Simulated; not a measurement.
# ZnSnSb2 (P-4m2): breakdown of dispersion, smearing and cutoff terms

Wanted for ZnSnSb2 (P-4m2): a breakdown of dispersion, smearing and cutoff terms.

Computed with the Python package of the program. The levels of theory stand in the script.

### Step 1. The system

The structure is tetragonal, space group P-4m2 (No. 115). The conventional cell has a = 4.486 Å, b = 4.486 Å, c = 6.276 Å, α = 90.00°, β = 90.00°, γ = 90.00°. Zn (site symmetry -4m2) is surrounded by 4 Sb at 2.64 Å. Around Sn (site symmetry -4m2) lie 4 Sb at 2.84 Å. Around Sb (site symmetry 2mm) lie 2 Zn at 2.64 Å and 2 Sn at 2.84 Å.

No structure file is read: the coordinates are typed or built in the script.

### Step 2. The script

Input file znsnsb2_terms.py:

```python
"""Dispersion, smearing and cutoff parts of the energy of ZnSnSb2."""

import dft as az


def main() -> None:
    structure = (
        az.Lattice.of((4.48564, 0.0, 0.0), (0.0, 4.48564, 0.0), (0.0, 0.0, 6.27554))
        .atom("Zn", (0.0, 0.0, 0.0))
        .atom("Sn", (0.5, 0.5, 0.5))
        .atom("Sb", (0.0, 0.5, 0.2224))
        .atom("Sb", (0.5, 0.0, 0.7776))
    )

    setup = (
        structure.calculation()
        .occupations(az.OccupationsMethod.GAUSSIAN, width=0.05)
        .kpoints(mesh=(4, 4, 3), center="gamma")
    )
    with_term = setup.functional("pbe", dispersion="d3bj").basis(420).cutoff_correction(670).run().report
    without = setup.functional("pbe").basis(420).run().report
    finer = setup.functional("pbe").basis(670).run().report
    removed = az.free_energy_without(with_term, az.EnergyTerm.DISPERSION)
    print(f"dispersion term            {with_term['components']['e_disp']:.5f} eV")
    print(f"F less dispersion          {removed:.5f} eV, run without it {without['free_energy_ev']:.5f} eV")
    print(f"F less smearing term       {az.free_energy_without(without, az.EnergyTerm.SMEARING):.5f} eV")
    print(f"estimated gain to 670 eV   {with_term['cutoff_correction']['energy_ev']:.5f} eV, found {finer['free_energy_ev'] - without['free_energy_ev']:.5f} eV")


if __name__ == "__main__":
    main()
```

### Step 3. The input behind the calls

The engine receives this input (first run):

```yaml
crystal:
  lattice:
    - [4.48564, 0.0, 0.0]
    - [0.0, 4.48564, 0.0]
    - [0.0, 0.0, 6.27554]
  atoms:
    - { symbol: Zn, position: [0.0, 0.0, 0.0] }
    - { symbol: Sn, position: [0.5, 0.5, 0.5] }
    - { symbol: Sb, position: [0.0, 0.5, 0.2224] }
    - { symbol: Sb, position: [0.5, 0.0, 0.7776] }
basis:
  ecutwfc: 420.0
kpoints:
  mp_grid:
    grid: [4, 4, 3]
    shift: [0.0, 0.0, 0.0]
hamiltonian:
  xc: pbe
  dispersion: d3bj
scf:
  occupations:
    method: gaussian
    width: 0.05
output:
  cutoff_correction: 670.0
```

### Step 4. Running it

Command:

```
$ python znsnsb2_terms.py
```

What it wrote:

```text
dispersion term            -1.37785 eV
F less dispersion          -22312.34650 eV, run without it -22312.34650 eV
F less smearing term       -22312.34518 eV
estimated gain to 670 eV   -0.00621 eV, found -0.00615 eV
```

It took 15 s on 1 thread of Arm Neoverse V1, shared host; peak memory 0.48 GiB.

### Step 5. What changed from run to run

The engine's inputs for the other runs:

Run 2, against run 1:

```diff
@@ -19 +18,0 @@
-  dispersion: d3bj
@@ -24,2 +22,0 @@
-output:
-  cutoff_correction: 670.0
```

Run 3, against run 1:

```diff
@@ -12 +12 @@
-  ecutwfc: 420.0
+  ecutwfc: 670.0
@@ -19 +18,0 @@
-  dispersion: d3bj
@@ -24,2 +22,0 @@
-output:
-  cutoff_correction: 670.0
```

Lines on the test bed's own set-up are left out of the output.

### Step 6. Run by run

The 3 runs, in the order started:

```
run  cutoff (eV)  dispersion  energy (eV/atom)  SCF cycles  CPU time (s)
  1          420        d3bj        -5578.4311           7           4.2
  2          420     not set        -5578.0866           7           3.6
  3          670     not set        -5578.0882           7           6.2
```

Energies are free energies F = E - TS of the smeared occupations. 

### Step 7. Outcome

| quantity | value |
| --- | --- |
| dispersion term | -1.37785 eV |
| runs compared | 3 |

What this shows: All 3 runs converged. What to keep in mind:
- This cell is a computed structure, which may not be the phase found in nature.
